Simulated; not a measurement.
# K5Sc: what a guessed cell relaxes into

Where does this trial cell of K5Sc go when cell and atoms are let free?

Program: an electronic-structure code. Level of theory: DFT PBE, scalar-relativistic, plane waves, PAW. These are calculated values, not measurements.

## Step 1: The structure to begin with

It takes space group F-43m (No. 216, cubic). The conventional cell has a = 9.087 Å, b = 9.087 Å, c = 9.087 Å, α = 90.00°, β = 90.00°, γ = 90.00°. K (site symmetry -43m) has 12 K at 3.76 Å and 4 Sc at 3.93 Å as nearest neighbours. K (site symmetry 3m) has 6 K at 3.19 to 3.24 Å as nearest neighbours. Sc (site symmetry -43m) has 16 K at 3.77 to 3.93 Å as nearest neighbours.

Coordinates:

```
K Sc
1.0
     0.00000    4.54357    4.54357
     4.54357    0.00000    4.54357
     4.54357    4.54357    0.00000
K Sc
5 1
Cartesian
  6.8154 6.8154 6.8154
  5.6706 5.6706 3.4165
  5.6706 3.4165 5.6706
  3.4165 3.4165 3.4165
  3.4165 5.6706 5.6706
  0.0000 0.0000 0.0000
```

Recipe of the guess: species swapped into a database cell of ErCu5 (F-43m, No. 216), with Sc on the Er sites and K on the Cu sites. The dimensions are guesses.

## Step 2: Probe: one point on a coarse mesh

Contents of input.yaml:

```yaml
crystal:
  lattice:
    - [0.0, 4.54357348, 4.54357348]
    - [4.54357348, 0.0, 4.54357348]
    - [4.54357348, 4.54357348, 0.0]
  atoms:
    - { symbol: K, position: [0.75, 0.75, 0.75] }
    - { symbol: K, position: [0.37597366, 0.37597366, 0.87207901] }
    - { symbol: K, position: [0.37597366, 0.87207901, 0.37597366] }
    - { symbol: K, position: [0.37597366, 0.37597366, 0.37597366] }
    - { symbol: K, position: [0.87207901, 0.37597366, 0.37597366] }
    - { symbol: Sc, position: [0.0, 0.0, 0.0] }
basis:
  ecutwfc: 420
kpoints:
  mp_grid: { grid: [4, 4, 4] }
hamiltonian:
  xc: pbe
scf:
  occupations: { method: gaussian, width: 0.1 }
  lower_state_search: "off"
output:
  forces: true
  stress: true
  eigenvalues: true
```

On the command line:

```
$ dft run input.yaml --threads 1 --pin off --max-ram 2560MiB --backend cpu --events-out ev --progress --plain --runs-dir out
```

Output (excerpt; [...] marks lines left out):

```text
[...]
SCF converged after 7 iterations
Free energy (F): -9818.108218 eV
[...]
E sigma→0 (E₀):  -9818.080830 eV
Entropy (-TS):   -0.054777 eV (-9.129 meV/atom)
Fermi energy:    7.202540 eV
[...]
--- Forces (eV/Å), atoms counted from 1 ---
  atom   1  K      0.00000000    -0.00000000    -0.00000000
  atom   2  K      0.04085590     0.04085590    -0.04085590
  atom   3  K      0.04085590    -0.04085590     0.04085590
  atom   4  K     -0.04085590    -0.04085590    -0.04085590
  atom   5  K     -0.04085590     0.04085590     0.04085590
  atom   6  Sc     0.00000000     0.00000000    -0.00000000
[...]
--- Stress (GPa, compression-positive) ---
       10.682803       0.000000       0.000000
        0.000000      10.682803      -0.000000
        0.000000      -0.000000      10.682803
  P = ⅓ Tr σ = 10.6828 GPa (106.828 kbar)
--- Band table (eV; the first three rows and the last of 8) ---
[...]
```

It took 8.8 s on 1 thread of Intel Xeon at 2.50GHz (Skylake/Cascade Lake), shared host; peak memory 0.4 GiB.

From the probe: pressure 10.7 GPa, largest force 0.07 eV/Å, gap on this mesh none (metal). A cheap, loose relaxation comes first.

## Step 3: Rough relaxation on the coarse mesh

input.yaml, as its differences from that of step 2:

```diff
@@ -25 +25,6 @@
   eigenvalues: true
+relax:
+  adjacent_minimum: "off"
+  f_tol: 0.04
+  max_steps: 70
+  cell: { stress_tol: 0.4 }
```

On the command line:

```
$ dft run input.yaml --threads 1 --pin off --max-ram 2560MiB --backend cpu --events-out ev --progress --plain --runs-dir out
```

Output:

```text
Warning: RAYON_NUM_THREADS=1 ignored (pool sized by the plan → 1); use --threads N
Engine: dft, x86_64-unknown-linux-gnu
Pseudopotentials: kind: paw
Pseudopotential: K, paw, valence charge 9, recommended cutoff 420 eV (normal), K.paw
Pseudopotential: Sc, paw, valence charge 11, recommended cutoff 420 eV (normal), Sc.paw
Functional definition: PBE
  parameter kappa = 0.804
  parameter beta = 0.06672455060314922
  exchange = pbe_x(kappa = kappa, mu = beta*pi^2/3)
  correlation = pbe_c(beta = beta)
Crystal: 6 atoms, lattice volume = 187.596 Å³
Basis set: ecut = 420 eV, 3695 PW (Γ), exchange–correlation on 90×90×90 points (8 copies of the dense FFT grid, shifted against one another)
Bands: 34, of which v1, the nominal top of the filled ones, is band 28 counted from 1 (27 counted from 0)
Symmetry: 24 space group operations
Space group: F-43m (ITA 216), of the structure as read, at distance tolerance 5.7e-5 Å
k-points: 8 of 64 (time reversal used)
Non-local potential: K, projectors of the file, l = 0: 3, l = 1: 2, l = 2: 2
Non-local potential: Sc, projectors of the file, l = 0: 3, l = 1: 2, l = 2: 3, l = 3: 1
PAW form: soft (Blöchl's): semilocal exchange-correlation on the pseudo side does not see the compensation charge
PAW one-centre angular grid: K, 110 points (default); XC on 64 Gauss nodes
PAW one-centre angular grid: Sc, 590 points (default); XC on 64 Gauss nodes
Initial density: superposition of atomic densities (neutral atoms: chi_scale 0, normalization atom), corrected by the library's trained network
Initial wavefunctions: pseudopotential atomic-orbital guess
Functional: x = pbe(κ = 0.804, μ = 0.2195149727645171), c = pbe(β = 0.06672455060314922)
SCF iter   1: F=—  HF=-9818.111371 eV  |F-HF|=—  |Δ(HF+E_count)|=         —  Δρ=3.65e-3  dr2=6.20e-2  ethr=1.77e-3  ⟨swp⟩=7.6  Hψ=1231  notcnv=0
preconditioner: auto → Kerker (q_TF=auto, 2.230 Å⁻¹)  [metal: Δε(μ)=0.032 eV  Ē_g=1.636 eV  σ=0.100 eV  W_gap=0.18  n_scr=26 (ndim 8)  ℏωp=7.7 eV  f_vac=0.000  D(μ)=10.78/eV (n_scr^D=112)]
SCF iter   2: F=—  HF=-9818.107686 eV  |F-HF|=—  |Δ(HF+E_count)|=   3.68e-3  Δρ=1.38e-3  dr2=6.72e-3  ethr=1.11e-4  ⟨swp⟩=2.0  Hψ=355  notcnv=0
SCF iter   3: F=—  HF=-9818.107958 eV  |F-HF|=—  |Δ(HF+E_count)|=   2.73e-4  Δρ=5.45e-4  dr2=8.89e-4  ethr=1.20e-5  ⟨swp⟩=2.0  Hψ=309  notcnv=0
SCF iter   4: F=—  HF=-9818.108114 eV  |F-HF|=—  |Δ(HF+E_count)|=   1.56e-4  Δρ=1.67e-4  dr2=1.75e-4  ethr=1.59e-6  ⟨swp⟩=2.2  Hψ=347  notcnv=0
SCF iter   5: F=—  HF=-9818.108100 eV  |F-HF|=—  |Δ(HF+E_count)|=   1.44e-5  Δρ=4.35e-5  dr2=4.06e-6  ethr=3.13e-7  ⟨swp⟩=2.0  Hψ=309  notcnv=0
SCF iter   6: F=—  HF=-9818.108218 eV  |F-HF|=—  |Δ(HF+E_count)|=   1.18e-4  Δρ=8.52e-6  dr2=2.01e-7  ethr=7.24e-9  ⟨swp⟩=2.0  Hψ=455  notcnv=0
SCF iter   7: F=-9818.108218 eV  HF=-9818.108218 eV  |F-HF|=8.21e-9  |Δ(HF+E_count)|=   7.12e-9  Δρ=2.83e-6  dr2=2.43e-8  ethr=1.79e-10  ⟨swp⟩=6.0  Hψ=966  notcnv=0
SCF 1 converged in 7 iterations: F = -9818.108218 eV  dr2 = 2.43e-8
relax step   1: F+E_penalty+E_count = -9818.10821798 eV  Δ(F+E_penalty+E_count) = +0.000e0 eV  max|allowed force component| = 4.086e-2 eV/Å  Δτ_max = 0.0000 Å  P = +10.683 GPa  Ω = 187.596 Å³  (7 SCF iters, dr2 threshold 1.00e-7 eV, accepted)
Crystal: 6 atoms, lattice volume = 216.392 Å³
Basis set: ecut = 420 eV, 4279 PW (Γ), exchange–correlation on 90×90×90 points (8 copies of the dense FFT grid, shifted against one another)
Initial density: handed on by an earlier stage of this run
Initial wavefunctions: those handed on with the density
iter 1 solved again at ethr=2.14e-4 eV; its pass at ethr=3.10e-3 eV (dr2=1.20e-1 eV) is discarded
SCF iter   1: F=—  HF=-9819.652403 eV  |F-HF|=—  |Δ(HF+E_count)|=         —  Δρ=3.51e-3  dr2=1.14e-1  ethr=2.14e-4  ⟨swp⟩=1.2  Hψ=1348  notcnv=0
preconditioner: auto → Kerker (q_TF=auto, 2.178 Å⁻¹)  [metal: Δε(μ)=0.040 eV  Ē_g=1.641 eV  σ=0.100 eV  W_gap=0.22  n_scr=26 (ndim 8)  ℏωp=7.1 eV  f_vac=0.000  D(μ)=14.70/eV (n_scr^D=168)]
SCF iter   2: F=—  HF=-9819.642324 eV  |F-HF|=—  |Δ(HF+E_count)|=   1.01e-2  Δρ=1.64e-3  dr2=3.10e-2  ethr=2.04e-4  ⟨swp⟩=1.8  Hψ=280  notcnv=0
SCF iter   3: F=—  HF=-9819.637647 eV  |F-HF|=—  |Δ(HF+E_count)|=   4.68e-3  Δρ=5.87e-4  dr2=1.57e-3  ethr=5.54e-5  ⟨swp⟩=2.0  Hψ=310  notcnv=0
SCF iter   4: F=—  HF=-9819.637339 eV  |F-HF|=—  |Δ(HF+E_count)|=   3.08e-4  Δρ=9.81e-5  dr2=4.82e-5  ethr=2.80e-6  ⟨swp⟩=2.0  Hψ=314  notcnv=0
SCF iter   5: F=—  HF=-9819.637476 eV  |F-HF|=—  |Δ(HF+E_count)|=   1.37e-4  Δρ=3.47e-5  dr2=7.48e-6  ethr=8.61e-8  ⟨swp⟩=2.9  Hψ=456  notcnv=0
SCF iter   6: F=-9819.637475 eV  HF=-9819.637475 eV  |F-HF|=2.36e-7  |Δ(HF+E_count)|=   6.81e-7  Δρ=1.07e-5  dr2=5.21e-7  ethr=1.07e-9  ⟨swp⟩=5.1  Hψ=1237  notcnv=0
SCF 2 converged in 6 iterations: F = -9819.637475 eV  dr2 = 5.21e-7
relax step   2: F+E_penalty+E_count = -9819.63747524 eV  Δ(F+E_penalty+E_count) = -1.529e0 eV  max|allowed force component| = 5.827e-2 eV/Å  Δτ_max = 0.0042 Å  P = +6.656 GPa  Ω = 216.392 Å³  energy of the carried Pulay correction = -1.238e-3 eV  (6 SCF iters, dr2 threshold 6.00e-7 eV, accepted)
Crystal: 6 atoms, lattice volume = 248.003 Å³
Basis set: ecut = 420 eV, 4909 PW (Γ), exchange–correlation on 90×90×90 points (8 copies of the dense FFT grid, shifted against one another)
iter 1 solved again at ethr=6.20e-5 eV; its pass at ethr=3.10e-3 eV (dr2=3.47e-2 eV) is discarded
SCF iter   1: F=—  HF=-9820.666456 eV  |F-HF|=—  |Δ(HF+E_count)|=         —  Δρ=1.74e-3  dr2=3.22e-2  ethr=6.20e-5  ⟨swp⟩=1.8  Hψ=1380  notcnv=0
preconditioner: auto → Kerker (q_TF=auto, 2.129 Å⁻¹)  [metal: Δε(μ)=0.014 eV  Ē_g=1.527 eV  σ=0.100 eV  W_gap=0.08  n_scr=50 (ndim 8)  ℏωp=6.7 eV  f_vac=0.000  D(μ)=16.05/eV (n_scr^D=168)]
SCF iter   2: F=—  HF=-9820.662852 eV  |F-HF|=—  |Δ(HF+E_count)|=   3.60e-3  Δρ=1.08e-3  dr2=1.37e-2  ethr=5.76e-5  ⟨swp⟩=1.2  Hψ=274  notcnv=0
SCF iter   3: F=—  HF=-9820.659960 eV  |F-HF|=—  |Δ(HF+E_count)|=   2.89e-3  Δρ=3.87e-4  dr2=9.92e-4  ethr=2.45e-5  ⟨swp⟩=2.1  Hψ=329  notcnv=0
SCF iter   4: F=—  HF=-9820.659798 eV  |F-HF|=—  |Δ(HF+E_count)|=   1.63e-4  Δρ=7.84e-5  dr2=5.93e-5  ethr=1.77e-6  ⟨swp⟩=1.9  Hψ=305  notcnv=0
SCF iter   5: F=—  HF=-9820.659938 eV  |F-HF|=—  |Δ(HF+E_count)|=   1.41e-4  Δρ=3.02e-5  dr2=8.88e-6  ethr=1.06e-7  ⟨swp⟩=2.9  Hψ=438  notcnv=0
SCF iter   6: F=—  HF=-9820.659935 eV  |F-HF|=—  |Δ(HF+E_count)|=   2.97e-6  Δρ=1.27e-5  dr2=8.44e-7  ethr=1.59e-8  ⟨swp⟩=2.0  Hψ=319  notcnv=0
SCF iter   7: F=-9820.659935 eV  HF=-9820.659935 eV  |F-HF|=4.54e-8  |Δ(HF+E_count)|=   2.02e-7  Δρ=4.29e-6  dr2=8.46e-8  ethr=1.07e-9  ⟨swp⟩=7.2  Hψ=968  notcnv=0
SCF 3 converged in 7 iterations: F = -9820.659935 eV  dr2 = 8.46e-8
relax step   3: F+E_penalty+E_count = -9820.65993508 eV  Δ(F+E_penalty+E_count) = -1.022e0 eV  max|allowed force component| = 6.618e-3 eV/Å  Δτ_max = 0.0239 Å  P = +3.876 GPa  Ω = 248.003 Å³  energy of the carried Pulay correction = -2.410e-3 eV  (7 SCF iters, dr2 threshold 6.00e-7 eV, accepted)
[... 12 lines left out ...]
relax step   4: F+E_penalty+E_count = -9821.26183842 eV  Δ(F+E_penalty+E_count) = -6.019e-1 eV  max|allowed force component| = 3.556e-2 eV/Å  Δτ_max = 0.0100 Å  P = +1.859 GPa  Ω = 282.542 Å³  energy of the carried Pulay correction = -3.515e-3 eV  (7 SCF iters, dr2 threshold 6.00e-7 eV, accepted)
[... 12 lines left out ...]
relax step   5: F+E_penalty+E_count = -9821.49772230 eV  Δ(F+E_penalty+E_count) = -2.359e-1 eV  max|allowed force component| = 6.316e-2 eV/Å  Δτ_max = 0.0368 Å  P = +0.263 GPa  Ω = 320.147 Å³  energy of the carried Pulay correction = -4.552e-3 eV  (7 SCF iters, dr2 threshold 6.00e-7 eV, accepted)
[... 11 lines left out ...]
relax step   6: F+E_penalty+E_count = -9821.50670901 eV  Δ(F+E_penalty+E_count) = -8.987e-3 eV  max|allowed force component| = 3.527e-2 eV/Å  Δτ_max = 0.0365 Å  P = -0.060 GPa  Ω = 328.451 Å³  energy of the carried Pulay correction = -4.762e-3 eV  (6 SCF iters, dr2 threshold 2.49e-7 eV, accepted)
[... 12 lines left out ...]
relax step   7: F+E_penalty+E_count = -9821.64892368 eV  Δ(F+E_penalty+E_count) = -1.422e-1 eV  max|allowed force component| = 3.527e-2 eV/Å  Δτ_max = 0.0000 Å  P = +0.638 GPa  Ω = 328.451 Å³  stress off target by 6.38e-1 GPa  SCF on the basis re-selected at this cell (its energy is not comparable with the rows above)  (7 SCF iters)
[... 12 lines left out ...]
relax step   8: F+E_penalty+E_count = -9821.70819056 eV  Δ(F+E_penalty+E_count) = -5.927e-2 eV  max|allowed force component| = 2.304e-2 eV/Å  Δτ_max = 0.0241 Å  P = +0.217 GPa  Ω = 351.058 Å³  energy of the carried Pulay correction = -4.662e-4 eV  (6 SCF iters, dr2 threshold 6.00e-7 eV, accepted)
[... 13 lines left out ...]
relax step   9: F+E_penalty+E_count = -9821.71819145 eV  Δ(F+E_penalty+E_count) = -1.000e-2 eV  max|allowed force component| = 6.286e-3 eV/Å  Δτ_max = 0.0067 Å  P = +0.035 GPa  Ω = 363.322 Å³  energy of the carried Pulay correction = -7.319e-4 eV  (8 SCF iters, accepted)
iter 1 solved again at ethr=8.51e-6 eV; its pass at ethr=3.10e-3 eV (dr2=4.76e-3 eV) is discarded
SCF iter   1: F=—  HF=-9821.718820 eV  |F-HF|=—  |Δ(HF+E_count)|=         —  Δρ=4.47e-5  dr2=1.22e-6  ethr=8.51e-6  ⟨swp⟩=3.1  Hψ=1693  notcnv=0
eigensolver tolerance schedule: the retry pair's looser diagonalisation over-reported the residual by 3891.55 of it (diagonalisation noise at an unbounded share of the residual, at the tolerance the schedule requests for it); recorded, not acted on — ethr = c·dr2/N_el stays at c = 1.0e-1
preconditioner: auto → Kerker (q_TF=auto, 1.998 Å⁻¹)  [metal: Δε(μ)=0.002 eV  Ē_g=1.275 eV  σ=0.100 eV  W_gap=0.01  n_scr=58 (ndim 8)  ℏωp=5.5 eV  f_vac=0.000  D(μ)=16.99/eV (n_scr^D=168)]
SCF iter   2: F=—  HF=-9821.718762 eV  |F-HF|=—  |Δ(HF+E_count)|=   5.84e-5  Δρ=2.43e-5  dr2=3.80e-7  ethr=2.19e-9  ⟨swp⟩=3.1  Hψ=553  notcnv=0
SCF iter   3: F=—  HF=-9821.718764 eV  |F-HF|=—  |Δ(HF+E_count)|=   2.42e-6  Δρ=8.04e-6  dr2=9.31e-8  ethr=6.78e-10  ⟨swp⟩=2.0  Hψ=491  notcnv=0
SCF iter   4: F=—  HF=-9821.718764 eV  |F-HF|=—  |Δ(HF+E_count)|=   2.46e-7  Δρ=1.32e-6  dr2=2.47e-8  ethr=1.66e-10  ⟨swp⟩=2.0  Hψ=284  notcnv=0
SCF iter   5: F=—  HF=-9821.718764 eV  |F-HF|=—  |Δ(HF+E_count)|=   1.32e-9  Δρ=5.88e-7  dr2=4.57e-9  ethr=4.41e-11  ⟨swp⟩=1.4  Hψ=277  notcnv=0
SCF iter   6: F=-9821.718764 eV  HF=-9821.718764 eV  |F-HF|=2.80e-10  |Δ(HF+E_count)|=  2.86e-10  Δρ=1.91e-7  dr2=4.50e-10  ethr=6.86e-12  ⟨swp⟩=3.9  Hψ=593  notcnv=0
SCF 10 converged in 6 iterations: F = -9821.718764 eV  dr2 = 4.50e-10
relax step  10: F+E_penalty+E_count = -9821.71876432 eV  Δ(F+E_penalty+E_count) = -5.729e-4 eV  max|allowed force component| = 6.279e-3 eV/Å  Δτ_max = 0.0000 Å  P = +0.034 GPa  Ω = 363.322 Å³  stress off target by 3.36e-2 GPa  SCF on the basis re-selected at this cell (its energy is not comparable with the rows above)  (6 SCF iters)
basis re-selected at this cell: Δ(F+E_penalty+E_count) = -5.729e-4 eV, ΔP = -0.001 GPa vs the last step (what re-selecting the basis moved, of the pressure what is left beyond the Pulay correction that the steps carried, after the strain that the cell walked since its last selection, with what the two solves' SCF thresholds leave and, on support functions, any second-order correction that the steps lacked; it is no measure of the basis error at this ecutwfc). This SCF's stress stands 3.36e-2 GPa from its target on what of the cell is left free (relax.cell.stress_tol is 4.00e-1 GPa) and its largest allowed force component is 6.28e-3 eV/Å (relax.f_tol is 4.00e-2 eV/Å): within both
SCF converged after 6 iterations
Free energy (F): -9821.718764 eV
Harris-Foulkes:  -9821.718764 eV  (|F-HF|=2.80e-10)
Internal energy: -9821.633814 eV  (E = F + TS)
E sigma→0 (E₀):  -9821.676289 eV
Entropy (-TS):   -0.084950 eV (-14.158 meV/atom)
Fermi energy:    2.544716 eV
--- Per-component energies (eV) ---
  E_band       = -930.041013
  E_kinetic    = 1517.793199
  E_local      = -4799.801890  (includes V_loc(G=0)·N_el)
  E_nonlocal   = 150.877039
  E_hartree    = 1701.583783
  E_xc         = -770.394061
  E_vxc        = -940.674200  (∫ρ·V_xc dr)
  E_paw        = -4865.327351  (= ΣΔE_a)
  E_vpaw       = -261.402764  (= ΣTr[D̂ρ^β])
  E_aug_tail   = -0.000006  (compensation charges beyond the density's cutoff)
  E_ewald      = -2756.364526
  E_smearing   = -0.084950  (= −TS)
  E_closure    = 0.000000  (closes the sum)
  Σ components = -9821.718764   (vs F -9821.718764, Δ=0.00e0)
--- Forces (eV/Å), atoms counted from 1 ---
  atom   1  K      0.00000000    -0.00000000    -0.00000000
  atom   2  K     -0.00627928    -0.00627928     0.00627928
  atom   3  K     -0.00627928     0.00627928    -0.00627928
  atom   4  K      0.00627928     0.00627928     0.00627928
  atom   5  K      0.00627928    -0.00627928    -0.00627928
  atom   6  Sc    -0.00000000     0.00000000     0.00000000
  max |Σ_I F_I| component: 8.82e-18 eV/Å
--- Stress (GPa, compression-positive) ---
        0.033595       0.000000       0.000000
        0.000000       0.033595       0.000000
        0.000000       0.000000       0.033595
  P = ⅓ Tr σ = 0.0336 GPa (0.336 kbar)
--- Band table (eV; the first three rows and the last of 8) ---
  k-point 0: bands = ["-48.7498", "-29.4826", "-29.4609", "-29.4609", "-29.4609", "-29.2515", "-27.3434", "-27.3434", "-27.3434", "-13.1953", "-13.0331", "-13.0331", "-13.0331", "-12.9741", "-12.9741", "-12.8931", "-12.8931", "-12.8931", "-12.8831", "-12.8831", "-12.8831", "-12.7331", "-12.7331", "-12.7331", "-0.1060", "2.6363", "2.6363", "2.6363", "2.6985", "2.7742", "2.7742", "3.1429", "3.1429", "3.1429"]
  k-point 1: bands = ["-48.7498", "-29.4804", "-29.4631", "-29.4609", "-29.4609", "-29.2515", "-27.3434", "-27.3434", "-27.3434", "-13.1721", "-13.0291", "-13.0233", "-13.0233", "-12.9681", "-12.9681", "-12.9219", "-12.9039", "-12.9039", "-12.8886", "-12.8886", "-12.8831", "-12.7338", "-12.7329", "-12.7329", "0.1313", "1.9056", "2.5445", "2.6206", "2.6206", "2.7624", "2.7624", "3.1196", "3.1196", "3.3338"]
  k-point 2: bands = ["-48.7498", "-29.4773", "-29.4662", "-29.4609", "-29.4609", "-29.2515", "-27.3434", "-27.3434", "-27.3434", "-13.1440", "-13.0178", "-13.0140", "-13.0140", "-12.9629", "-12.9456", "-12.9456", "-12.9357", "-12.9357", "-12.8893", "-12.8893", "-12.8830", "-12.7345", "-12.7328", "-12.7328", "0.6240", "1.1070", "2.4588", "2.5800", "2.5800", "2.8071", "2.8071", "3.0581", "3.0581", "3.4257"]
  k-point 7: bands = ["-48.7498", "-29.4731", "-29.4704", "-29.4609", "-29.4609", "-29.2515", "-27.3434", "-27.3434", "-27.3434", "-13.0945", "-13.0772", "-12.9921", "-12.9870", "-12.9642", "-12.9548", "-12.9476", "-12.9422", "-12.9076", "-12.9056", "-12.9033", "-12.9030", "-12.7339", "-12.7331", "-12.7329", "0.9076", "1.6299", "1.6716", "1.8077", "2.7325", "2.7418", "2.8091", "2.8279", "2.9057", "3.5151"]
--- Relaxed structure (8 steps of the walk, 8 accepted, 2 SCFs on fresh bases) ---
  F+E_penalty+E_count = -9821.71876432 eV   max|allowed force component| = 6.279e-3 eV/Å   (the final SCF, on the basis selected at the relaxed cell)
  cell:  # Å, volume = 363.3220 Å³
    - [-6.291792409508032e-33, 5.663530258589892, 5.663530258589892]
    - [5.663530258589892, -3.702279422111352e-35, 5.663530258589892]
    - [5.663530258589892, 5.663530258589892, -5.08344598877066e-34]
  atoms:
    - { symbol: K, position: [0.7500000000000001, 0.7500000000000001, 0.7500000000000001] }
    - { symbol: K, position: [0.37370293149904266, 0.37370293149904266, 0.878891205502872] }
    - { symbol: K, position: [0.37370293149904266, 0.878891205502872, 0.37370293149904266] }
    - { symbol: K, position: [0.37370293149904266, 0.37370293149904266, 0.37370293149904266] }
    - { symbol: K, position: [0.878891205502872, 0.37370293149904266, 0.37370293149904266] }
    - { symbol: Sc, position: [1.3678935117441635e-17, 1.4442529448473264e-17, 1.4235722650485526e-17] }
```

Run time: 2 min. Hardware: 1 thread of Intel Xeon at 2.50GHz (Skylake/Cascade Lake), shared host; peak memory 0.53 GiB.

Step by step:

```
step  energy from step 1 (eV/cell)  largest force component (eV/Å)  pressure (GPa)  volume (Å³)
   1                        0.0000                          0.0409           10.68       187.60
   2                       -1.5293                          0.0583            6.66       216.39
   3                       -2.5517                          0.0066            3.88       248.00
   4                       -3.1536                          0.0356            1.86       282.54
   5                       -3.3895                          0.0632            0.26       320.15
   6                       -3.3985                          0.0353           -0.06       328.45
   7                       -3.5407                          0.0353            0.64       328.45
   8                       -3.6000                          0.0230            0.22       351.06
   9                       -3.6100                          0.0063            0.04       363.32
  10                       -3.6105                          0.0063            0.03       363.32
```

Step 1 is the start. Steps 7, 10 each repeat the geometry before them on a plane-wave basis chosen anew, so the energy can jump there without any move.

Lengths and angles in the start's conventional setting:

|  | before | after | change |
| --- | --- | --- | --- |
| a (Å) | 9.087 | 11.327 | +24.6 % |
| b (Å) | 9.087 | 11.327 | +24.6 % |
| c (Å) | 9.087 | 11.327 | +24.6 % |
| volume (Å³/atom) | 31.27 | 60.55 | +93.7 % |
| shortest distance (Å) | 3.188 | 3.963 | +24.3 % |
| space group (0.01 Å) | F-43m | F-43m | same |

The run keeps the 24 symmetry operations of the start, so it could not have lowered the symmetry.

[end of part 1 of 2]
